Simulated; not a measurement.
# InH− (doublet): PBE, BLYP, revPBE over a scan of the distance In1–H2, def2-SVPD

Aim: run InH− (doublet) with these functionals over a scan of the distance In1–H2, and hold them against the top wave-function level at the same points.

The runs use an electronic-structure code, Gaussian basis; def2-SVPD, all electrons in the functionals.

Plan: PBE, BLYP, revPBE, at 1.500 Å; 1.685 Å; 1.894 Å; 2.036 Å; 2.356 Å; 2.666 Å; 3.085 Å; 3.587 Å; 4.120 Å; 5.112 Å; 6.287 Å.

18 further runs of the same task are left out: 1 for a known fault of the program, 12 that didn't finish, 5 set aside as unsound or not needed.

## Step 1: The system

The geometry derives from a PBE0/def2-TZVPD stationary point (not a proven minimum). One bond is set to the value named and the two fragments are kept rigid. No spin-orbit coupling is included. Elements past krypton take def2 core potentials.

2 atoms, charge -1, spin multiplicity 2.

Atoms are counted from 1 here; the program's logs count them from 0.

Bond lengths: In1–H2 1.894 Å.

Geometry (Å):

```
In    0.0000    0.0000    0.0000
H     0.0000    0.0000    1.8938
```

No dispersion term is added.

The geometry shown and the zero of energy belong to the point 1.894 Å. The yardstick, FCI, and other wave-function levels (R restricted, U unrestricted, valence and pair active spaces) come from earlier runs.

## Step 2: PBE, 1.500 Å

File in.yaml:

```yaml
crystal:
  periodic: [false, false, false]
  atoms:
    - {symbol: In, position_ang: [0.000000, 0.000000, 0.000000]}
    - {symbol: H, position_ang: [0.000000, 0.000000, 1.500000]}
basis:
  gaussian: {orbitals: def2-SVPD}
total_charge: -1
magnetization: {spin_polarized: true, initial_magnetization: 1}
hamiltonian: {xc: {name: PBE}}
output: {orbitals: {seedname: orbitals}}
```

On the command line:

```console
> dft run in.yaml --threads 1 --pin off --events-out ev --progress --plain --max-ram 2393MiB
```

The log of the run (excerpt; [...] marks lines left out):

```text
Functional definition: PBE
  name "PBE"
  cite "Perdew, Burke & Ernzerhof, Phys. Rev. Lett. 77, 3865 (1996) doi:10.1103/PhysRevLett.77.3865"
  parent pbe
[...]
417 factors; their error is unknown
[...]
mean field -5188.57436981 eV, -190.6765911483 hartree, gradient 5.2e-5 eV, S^2 0.752990; 5 other end points of the search recorded, 0 dependent functions left out
reference -5188.57440286 eV, -190.6765923630 hartree; 12, 11 occupied and 28, 29 virtual orbitals, 417 factors
Total energy: -5188.57440286 eV, -190.6765923630 hartree
```

It took 1.9 s on 1 thread of Arm Neoverse V2, shared host.

From the report: ⟨S²⟩ of the determinant 0.753 (pure doublet: 0.75).

## Step 3: PBE, 1.685 Å

in.yaml: that of step 2 with these lines changed.

```diff
@@ -4,3 +4,3 @@
     - {symbol: In, position_ang: [0.000000, 0.000000, 0.000000]}
-    - {symbol: H, position_ang: [0.000000, 0.000000, 1.500000]}
+    - {symbol: H, position_ang: [0.000000, 0.000000, 1.685000]}
 basis:
```

Launched as before.

The log of the run (excerpt; [...] marks lines left out):

```text
Functional definition: PBE
  name "PBE"
  cite "Perdew, Burke & Ernzerhof, Phys. Rev. Lett. 77, 3865 (1996) doi:10.1103/PhysRevLett.77.3865"
  parent pbe
[...]
417 factors; their error is unknown
[...]
mean field -5189.26079076 eV, -190.7018166532 hartree, gradient 1.8e-5 eV, S^2 0.752845; 5 other end points of the search recorded, 0 dependent functions left out
reference -5189.26082256 eV, -190.7018178219 hartree; 12, 11 occupied and 28, 29 virtual orbitals, 417 factors
Total energy: -5189.26082256 eV, -190.7018178219 hartree
```

Run time: 1.9 s. Hardware: 1 thread of Arm Neoverse V2, shared host.

From the report: ⟨S²⟩ of the determinant 0.753 (pure doublet: 0.75).

## Step 4: PBE, 1.894 Å

in.yaml: that of step 3 with these lines changed.

```diff
@@ -4,3 +4,3 @@
     - {symbol: In, position_ang: [0.000000, 0.000000, 0.000000]}
-    - {symbol: H, position_ang: [0.000000, 0.000000, 1.685000]}
+    - {symbol: H, position_ang: [0.000000, 0.000000, 1.893800]}
 basis:
```

The command is unchanged.

The log of the run (excerpt; [...] marks lines left out):

```text
Functional definition: PBE
  name "PBE"
  cite "Perdew, Burke & Ernzerhof, Phys. Rev. Lett. 77, 3865 (1996) doi:10.1103/PhysRevLett.77.3865"
  parent pbe
[...]
417 factors; their error is unknown
[...]
mean field -5189.47452599 eV, -190.7096712779 hartree, gradient 1.7e-5 eV, S^2 0.752806; 5 other end points of the search recorded, 0 dependent functions left out
reference -5189.47455625 eV, -190.7096723899 hartree; 12, 11 occupied and 28, 29 virtual orbitals, 417 factors
Total energy: -5189.47455625 eV, -190.7096723899 hartree
```

Run time: 2 s. Hardware: 1 thread of Arm Neoverse V2, shared host.

From the report: ⟨S²⟩ of the determinant 0.753 (pure doublet: 0.75).

## Step 5: PBE, 2.036 Å

in.yaml: that of step 4 with these lines changed.

```diff
@@ -4,3 +4,3 @@
     - {symbol: In, position_ang: [0.000000, 0.000000, 0.000000]}
-    - {symbol: H, position_ang: [0.000000, 0.000000, 1.893800]}
+    - {symbol: H, position_ang: [0.000000, 0.000000, 2.036000]}
 basis:
```

The command is unchanged.

The log of the run (excerpt; [...] marks lines left out):

```text
Functional definition: PBE
  name "PBE"
  cite "Perdew, Burke & Ernzerhof, Phys. Rev. Lett. 77, 3865 (1996) doi:10.1103/PhysRevLett.77.3865"
  parent pbe
[...]
417 factors; their error is unknown
[...]
mean field -5189.45322778 eV, -190.7088885831 hartree, gradient 1.3e-5 eV, S^2 0.752898; 4 other end points of the search recorded, 0 dependent functions left out
reference -5189.45325797 eV, -190.7088896927 hartree; 12, 11 occupied and 28, 29 virtual orbitals, 417 factors
Total energy: -5189.45325797 eV, -190.7088896927 hartree
```

Run time: 2 s. Hardware: 1 thread of Arm Neoverse V2, shared host.

From the report: ⟨S²⟩ of the determinant 0.753 (pure doublet: 0.75).

From 1.894 Å: +0.021 eV.

## Step 6: PBE, 2.356 Å

in.yaml: that of step 5 with these lines changed.

```diff
@@ -4,3 +4,3 @@
     - {symbol: In, position_ang: [0.000000, 0.000000, 0.000000]}
-    - {symbol: H, position_ang: [0.000000, 0.000000, 2.036000]}
+    - {symbol: H, position_ang: [0.000000, 0.000000, 2.356000]}
 basis:
```

The command is unchanged.

The log of the run (excerpt; [...] marks lines left out):

```text
Functional definition: PBE
  name "PBE"
  cite "Perdew, Burke & Ernzerhof, Phys. Rev. Lett. 77, 3865 (1996) doi:10.1103/PhysRevLett.77.3865"
  parent pbe
[...]
417 factors; their error is unknown
[...]
mean field -5189.20824856 eV, -190.6998857629 hartree, gradient 1.2e-5 eV, S^2 0.753617; 7 other end points of the search recorded, 0 dependent functions left out
reference -5189.20828054 eV, -190.6998869380 hartree; 12, 11 occupied and 28, 29 virtual orbitals, 417 factors
Total energy: -5189.20828054 eV, -190.6998869380 hartree
```

Wall time 3.3 s (1 thread of Arm Neoverse V2, shared host).

From the report: ⟨S²⟩ of the determinant 0.754 (pure doublet: 0.75).

From 1.894 Å: +0.266 eV.

## Step 7: PBE, 2.666 Å

in.yaml: that of step 6 with these lines changed.

```diff
@@ -4,3 +4,3 @@
     - {symbol: In, position_ang: [0.000000, 0.000000, 0.000000]}
-    - {symbol: H, position_ang: [0.000000, 0.000000, 2.356000]}
+    - {symbol: H, position_ang: [0.000000, 0.000000, 2.666000]}
 basis:
```

Same command.

The log of the run (excerpt; [...] marks lines left out):

```text
Functional definition: PBE
  name "PBE"
  cite "Perdew, Burke & Ernzerhof, Phys. Rev. Lett. 77, 3865 (1996) doi:10.1103/PhysRevLett.77.3865"
  parent pbe
[...]
417 factors; their error is unknown
[...]
mean field -5188.89942850 eV, -190.6885368351 hartree, gradient 3.3e-5 eV, S^2 0.755479; 11 other end points of the search recorded, 0 dependent functions left out
reference -5188.89946267 eV, -190.6885380907 hartree; 12, 11 occupied and 28, 29 virtual orbitals, 417 factors
Total energy: -5188.89946267 eV, -190.6885380907 hartree
```

Run time: 3.5 s. Hardware: 1 thread of Arm Neoverse V2, shared host.

From the report: ⟨S²⟩ of the determinant 0.755 (pure doublet: 0.75).

From 1.894 Å: +0.575 eV.

## Step 8: PBE, 3.085 Å

in.yaml: that of step 7 with these lines changed.

```diff
@@ -4,3 +4,3 @@
     - {symbol: In, position_ang: [0.000000, 0.000000, 0.000000]}
-    - {symbol: H, position_ang: [0.000000, 0.000000, 2.666000]}
+    - {symbol: H, position_ang: [0.000000, 0.000000, 3.085000]}
 basis:
```

Launched as before.

The log of the run (excerpt; [...] marks lines left out):

```text
Functional definition: PBE
  name "PBE"
  cite "Perdew, Burke & Ernzerhof, Phys. Rev. Lett. 77, 3865 (1996) doi:10.1103/PhysRevLett.77.3865"
  parent pbe
[...]
417 factors; their error is unknown
[...]
mean field -5188.51289757 eV, -190.6743320852 hartree, gradient 4.5e-6 eV, S^2 0.763778; 14 other end points of the search recorded, 0 dependent functions left out
reference -5188.51293455 eV, -190.6743334445 hartree; 12, 11 occupied and 28, 29 virtual orbitals, 417 factors
Total energy: -5188.51293455 eV, -190.6743334445 hartree
```

Wall time 3.8 s (1 thread of Arm Neoverse V2, shared host).

From the report: ⟨S²⟩ of the determinant 0.764 (pure doublet: 0.75).

From 1.894 Å: +0.962 eV.

## Step 9: PBE, 3.587 Å

in.yaml: that of step 8 with these lines changed.

```diff
@@ -4,3 +4,3 @@
     - {symbol: In, position_ang: [0.000000, 0.000000, 0.000000]}
-    - {symbol: H, position_ang: [0.000000, 0.000000, 3.085000]}
+    - {symbol: H, position_ang: [0.000000, 0.000000, 3.587000]}
 basis:
```

Launched as before.

The log of the run (excerpt; [...] marks lines left out):

```text
Functional definition: PBE
  name "PBE"
  cite "Perdew, Burke & Ernzerhof, Phys. Rev. Lett. 77, 3865 (1996) doi:10.1103/PhysRevLett.77.3865"
  parent pbe
[...]
417 factors; their error is unknown
[...]
mean field -5188.15647901 eV, -190.6612339448 hartree, gradient 6.0e-6 eV, S^2 0.829744; 13 other end points of the search recorded, 0 dependent functions left out
reference -5188.15651890 eV, -190.6612354108 hartree; 12, 11 occupied and 28, 29 virtual orbitals, 417 factors
Total energy: -5188.15651890 eV, -190.6612354108 hartree
```

Wall time 4.5 s (1 thread of Arm Neoverse V2, shared host).

From the report: ⟨S²⟩ of the determinant 0.830 (pure doublet: 0.75).

From 1.894 Å: +1.318 eV.

## Step 10: PBE, 4.120 Å

in.yaml: that of step 9 with these lines changed.

```diff
@@ -4,3 +4,3 @@
     - {symbol: In, position_ang: [0.000000, 0.000000, 0.000000]}
-    - {symbol: H, position_ang: [0.000000, 0.000000, 3.587000]}
+    - {symbol: H, position_ang: [0.000000, 0.000000, 4.120000]}
 basis:
```

Launched as before.

The log of the run (excerpt; [...] marks lines left out):

```text
Functional definition: PBE
  name "PBE"
  cite "Perdew, Burke & Ernzerhof, Phys. Rev. Lett. 77, 3865 (1996) doi:10.1103/PhysRevLett.77.3865"
  parent pbe
[...]
417 factors; their error is unknown
[...]
mean field -5187.91786834 eV, -190.6524651646 hartree, gradient 8.6e-6 eV, S^2 1.006594; 16 other end points of the search recorded, 0 dependent functions left out
reference -5187.91790793 eV, -190.6524666195 hartree; 12, 11 occupied and 28, 29 virtual orbitals, 417 factors
Total energy: -5187.91790793 eV, -190.6524666195 hartree
```

Wall time 7 s (1 thread of Arm Neoverse V2, shared host).

From the report: ⟨S²⟩ of the determinant 1.007 (pure doublet: 0.75).

From 1.894 Å: +1.557 eV.

## Step 11: PBE, 5.112 Å

in.yaml: that of step 10 with these lines changed.

```diff
@@ -4,3 +4,3 @@
     - {symbol: In, position_ang: [0.000000, 0.000000, 0.000000]}
-    - {symbol: H, position_ang: [0.000000, 0.000000, 4.120000]}
+    - {symbol: H, position_ang: [0.000000, 0.000000, 5.112000]}
 basis:
```

The command is unchanged.

The log of the run (excerpt; [...] marks lines left out):

```text
Functional definition: PBE
  name "PBE"
  cite "Perdew, Burke & Ernzerhof, Phys. Rev. Lett. 77, 3865 (1996) doi:10.1103/PhysRevLett.77.3865"
  parent pbe
[...]
417 factors; their error is unknown
[...]
mean field -5187.72604561 eV, -190.6454158091 hartree, gradient 2.8e-6 eV, S^2 1.195106; 14 other end points of the search recorded, 0 dependent functions left out
reference -5187.72608081 eV, -190.6454171028 hartree; 12, 11 occupied and 28, 29 virtual orbitals, 417 factors
Total energy: -5187.72608081 eV, -190.6454171028 hartree
```

It took 8 s on 1 thread of Arm Neoverse V2, shared host.

From the report: ⟨S²⟩ of the determinant 1.195 (pure doublet: 0.75).

From 1.894 Å: +1.748 eV.

## Step 12: PBE, 6.287 Å

in.yaml: that of step 11 with these lines changed.

```diff
@@ -4,3 +4,3 @@
     - {symbol: In, position_ang: [0.000000, 0.000000, 0.000000]}
-    - {symbol: H, position_ang: [0.000000, 0.000000, 5.112000]}
+    - {symbol: H, position_ang: [0.000000, 0.000000, 6.287000]}
 basis:
```

Same command.

The log of the run (excerpt; [...] marks lines left out):

```text
Functional definition: PBE
  name "PBE"
  cite "Perdew, Burke & Ernzerhof, Phys. Rev. Lett. 77, 3865 (1996) doi:10.1103/PhysRevLett.77.3865"
  parent pbe
[...]
417 factors; their error is unknown
[...]
mean field -5187.68528820 eV, -190.6439180019 hartree, gradient 8.6e-6 eV, S^2 1.277585; 17 other end points of the search recorded, 0 dependent functions left out
reference -5187.68532341 eV, -190.6439192959 hartree; 12, 11 occupied and 28, 29 virtual orbitals, 417 factors
Total energy: -5187.68532341 eV, -190.6439192959 hartree
```

Run time: 10 s. Hardware: 1 thread of Arm Neoverse V2, shared host.

From the report: ⟨S²⟩ of the determinant 1.278 (pure doublet: 0.75). The determinant is far from a pure spin state, so its energy mixes those of several spin states (harmless only where they are near-degenerate, as at dissociation).

From 1.894 Å: +1.789 eV.

## Step 13: BLYP, 1.500 Å

File in.yaml:

```yaml
crystal:
  periodic: [false, false, false]
  atoms:
    - {symbol: In, position_ang: [0.000000, 0.000000, 0.000000]}
    - {symbol: H, position_ang: [0.000000, 0.000000, 1.500000]}
basis:
  gaussian: {orbitals: def2-SVPD}
total_charge: -1
magnetization: {spin_polarized: true, initial_magnetization: 1}
hamiltonian: {xc: {name: BLYP}}
```

Same command.

The log of the run (excerpt; [...] marks lines left out):

```text
Functional definition: BLYP
  name "BLYP"
  cite "Becke, Phys. Rev. A 38, 3098 (1988) doi:10.1103/PhysRevA.38.3098"
  cite "Lee, Yang & Parr, Phys. Rev. B 37, 785 (1988) doi:10.1103/PhysRevB.37.785"
[...]
417 factors; their error is unknown
[...]
mean field -5187.38205963 eV, -190.6327745575 hartree, gradient 5.9e-6 eV, S^2 0.751792; 5 other end points of the search recorded, 0 dependent functions left out
reference -5187.38228452 eV, -190.6327828221 hartree; 12, 11 occupied and 28, 29 virtual orbitals, 417 factors
Total energy: -5187.38228452 eV, -190.6327828221 hartree
```

Wall time 2.1 s (1 thread of Arm Neoverse V2, shared host).

From the report: ⟨S²⟩ of the determinant 0.752 (pure doublet: 0.75).

## Step 14: BLYP, 1.685 Å

in.yaml: that of step 13 with these lines changed.

```diff
@@ -4,3 +4,3 @@
     - {symbol: In, position_ang: [0.000000, 0.000000, 0.000000]}
-    - {symbol: H, position_ang: [0.000000, 0.000000, 1.500000]}
+    - {symbol: H, position_ang: [0.000000, 0.000000, 1.685000]}
 basis:
```

Same command.

The log of the run (excerpt; [...] marks lines left out):

```text
Functional definition: BLYP
  name "BLYP"
  cite "Becke, Phys. Rev. A 38, 3098 (1988) doi:10.1103/PhysRevA.38.3098"
  cite "Lee, Yang & Parr, Phys. Rev. B 37, 785 (1988) doi:10.1103/PhysRevB.37.785"
[...]
417 factors; their error is unknown
[...]
mean field -5188.08712960 eV, -190.6586854011 hartree, gradient 2.2e-5 eV, S^2 0.751718; 6 other end points of the search recorded, 0 dependent functions left out
reference -5188.08735491 eV, -190.6586936810 hartree; 12, 11 occupied and 28, 29 virtual orbitals, 417 factors
Total energy: -5188.08735491 eV, -190.6586936810 hartree
```

Wall time 2.1 s (1 thread of Arm Neoverse V2, shared host).

From the report: ⟨S²⟩ of the determinant 0.752 (pure doublet: 0.75).

## Step 15: BLYP, 1.894 Å

in.yaml: that of step 14 with these lines changed.

```diff
@@ -4,3 +4,3 @@
     - {symbol: In, position_ang: [0.000000, 0.000000, 0.000000]}
-    - {symbol: H, position_ang: [0.000000, 0.000000, 1.685000]}
+    - {symbol: H, position_ang: [0.000000, 0.000000, 1.893800]}
 basis:
```

Launched as before.

The log of the run (excerpt; [...] marks lines left out):

```text
Functional definition: BLYP
  name "BLYP"
  cite "Becke, Phys. Rev. A 38, 3098 (1988) doi:10.1103/PhysRevA.38.3098"
  cite "Lee, Yang & Parr, Phys. Rev. B 37, 785 (1988) doi:10.1103/PhysRevB.37.785"
[...]
417 factors; their error is unknown
[...]
mean field -5188.32128425 eV, -190.6672904255 hartree, gradient 1.5e-5 eV, S^2 0.751672; 4 other end points of the search recorded, 0 dependent functions left out
reference -5188.32150732 eV, -190.6672986234 hartree; 12, 11 occupied and 28, 29 virtual orbitals, 417 factors
Total energy: -5188.32150732 eV, -190.6672986234 hartree
```

It took 1.9 s on 1 thread of Arm Neoverse V2, shared host.

From the report: ⟨S²⟩ of the determinant 0.752 (pure doublet: 0.75).

## Step 16: BLYP, 2.036 Å

in.yaml: that of step 15 with these lines changed.

```diff
@@ -4,3 +4,3 @@
     - {symbol: In, position_ang: [0.000000, 0.000000, 0.000000]}
-    - {symbol: H, position_ang: [0.000000, 0.000000, 1.893800]}
+    - {symbol: H, position_ang: [0.000000, 0.000000, 2.036000]}
 basis:
```

The command is unchanged.

The log of the run (excerpt; [...] marks lines left out):

```text
Functional definition: BLYP
  name "BLYP"
  cite "Becke, Phys. Rev. A 38, 3098 (1988) doi:10.1103/PhysRevA.38.3098"
  cite "Lee, Yang & Parr, Phys. Rev. B 37, 785 (1988) doi:10.1103/PhysRevB.37.785"
[...]
417 factors; their error is unknown
[...]
mean field -5188.31394113 eV, -190.6670205708 hartree, gradient 1.1e-5 eV, S^2 0.751683; 7 other end points of the search recorded, 0 dependent functions left out
reference -5188.31416658 eV, -190.6670288562 hartree; 12, 11 occupied and 28, 29 virtual orbitals, 417 factors
Total energy: -5188.31416658 eV, -190.6670288562 hartree
```

It took 2.6 s on 1 thread of Arm Neoverse V2, shared host.

From the report: ⟨S²⟩ of the determinant 0.752 (pure doublet: 0.75).

From 1.894 Å: +0.007 eV.

## Step 17: BLYP, 2.356 Å

in.yaml: that of step 16 with these lines changed.

```diff
@@ -4,3 +4,3 @@
     - {symbol: In, position_ang: [0.000000, 0.000000, 0.000000]}
-    - {symbol: H, position_ang: [0.000000, 0.000000, 2.036000]}
+    - {symbol: H, position_ang: [0.000000, 0.000000, 2.356000]}
 basis:
```

Same command.

The log of the run (excerpt; [...] marks lines left out):

```text
Functional definition: BLYP
  name "BLYP"
  cite "Becke, Phys. Rev. A 38, 3098 (1988) doi:10.1103/PhysRevA.38.3098"
  cite "Lee, Yang & Parr, Phys. Rev. B 37, 785 (1988) doi:10.1103/PhysRevB.37.785"
[...]
417 factors; their error is unknown
[...]
mean field -5188.09956125 eV, -190.6591422557 hartree, gradient 1.5e-5 eV, S^2 0.751900; 7 other end points of the search recorded, 0 dependent functions left out
reference -5188.09979628 eV, -190.6591508931 hartree; 12, 11 occupied and 28, 29 virtual orbitals, 417 factors
Total energy: -5188.09979628 eV, -190.6591508931 hartree
```

It took 3.6 s on 1 thread of Arm Neoverse V2, shared host.

From the report: ⟨S²⟩ of the determinant 0.752 (pure doublet: 0.75).

From 1.894 Å: +0.222 eV.

## Step 18: BLYP, 2.666 Å

in.yaml: that of step 17 with these lines changed.

```diff
@@ -4,3 +4,3 @@
     - {symbol: In, position_ang: [0.000000, 0.000000, 0.000000]}
-    - {symbol: H, position_ang: [0.000000, 0.000000, 2.356000]}
+    - {symbol: H, position_ang: [0.000000, 0.000000, 2.666000]}
 basis:
```

Launched as before.

The log of the run (excerpt; [...] marks lines left out):

```text
Functional definition: BLYP
  name "BLYP"
  cite "Becke, Phys. Rev. A 38, 3098 (1988) doi:10.1103/PhysRevA.38.3098"
  cite "Lee, Yang & Parr, Phys. Rev. B 37, 785 (1988) doi:10.1103/PhysRevB.37.785"
[...]
417 factors; their error is unknown
[...]
mean field -5187.81661630 eV, -190.6487442206 hartree, gradient 8.6e-6 eV, S^2 0.752548; 13 other end points of the search recorded, 0 dependent functions left out
reference -5187.81685904 eV, -190.6487531411 hartree; 12, 11 occupied and 28, 29 virtual orbitals, 417 factors
Total energy: -5187.81685904 eV, -190.6487531411 hartree
```

Wall time 3.7 s (1 thread of Arm Neoverse V2, shared host).

From the report: ⟨S²⟩ of the determinant 0.753 (pure doublet: 0.75).

From 1.894 Å: +0.505 eV.

## Step 19: BLYP, 3.085 Å

in.yaml: that of step 18 with these lines changed.

```diff
@@ -4,3 +4,3 @@
     - {symbol: In, position_ang: [0.000000, 0.000000, 0.000000]}
-    - {symbol: H, position_ang: [0.000000, 0.000000, 2.666000]}
+    - {symbol: H, position_ang: [0.000000, 0.000000, 3.085000]}
 basis:
```

The command is unchanged.

The log of the run (excerpt; [...] marks lines left out):

```text
Functional definition: BLYP
  name "BLYP"
  cite "Becke, Phys. Rev. A 38, 3098 (1988) doi:10.1103/PhysRevA.38.3098"
  cite "Lee, Yang & Parr, Phys. Rev. B 37, 785 (1988) doi:10.1103/PhysRevB.37.785"
[...]
417 factors; their error is unknown
[...]
mean field -5187.45698108 eV, -190.6355278700 hartree, gradient 2.7e-5 eV, S^2 0.755643; 14 other end points of the search recorded, 0 dependent functions left out
reference -5187.45723517 eV, -190.6355372077 hartree; 12, 11 occupied and 28, 29 virtual orbitals, 417 factors
Total energy: -5187.45723517 eV, -190.6355372077 hartree
```

It took 4.3 s on 1 thread of Arm Neoverse V2, shared host.

From the report: ⟨S²⟩ of the determinant 0.756 (pure doublet: 0.75).

From 1.894 Å: +0.864 eV.

## Step 20: BLYP, 3.587 Å

in.yaml: that of step 19 with these lines changed.

```diff
@@ -4,3 +4,3 @@
     - {symbol: In, position_ang: [0.000000, 0.000000, 0.000000]}
-    - {symbol: H, position_ang: [0.000000, 0.000000, 3.085000]}
+    - {symbol: H, position_ang: [0.000000, 0.000000, 3.587000]}
 basis:
```

Same command.

The log of the run (excerpt; [...] marks lines left out):

```text
Functional definition: BLYP
  name "BLYP"
  cite "Becke, Phys. Rev. A 38, 3098 (1988) doi:10.1103/PhysRevA.38.3098"
  cite "Lee, Yang & Parr, Phys. Rev. B 37, 785 (1988) doi:10.1103/PhysRevB.37.785"
[...]
417 factors; their error is unknown
[...]
mean field -5187.11960019 eV, -190.6231293510 hartree, gradient 1.1e-5 eV, S^2 0.793978; 15 other end points of the search recorded, 0 dependent functions left out
reference -5187.11987191 eV, -190.6231393365 hartree; 12, 11 occupied and 28, 29 virtual orbitals, 417 factors
Total energy: -5187.11987191 eV, -190.6231393365 hartree
```

It took 4.8 s on 1 thread of Arm Neoverse V2, shared host.

From the report: ⟨S²⟩ of the determinant 0.794 (pure doublet: 0.75).

From 1.894 Å: +1.202 eV.

(Part 1 of 2 ends here.)
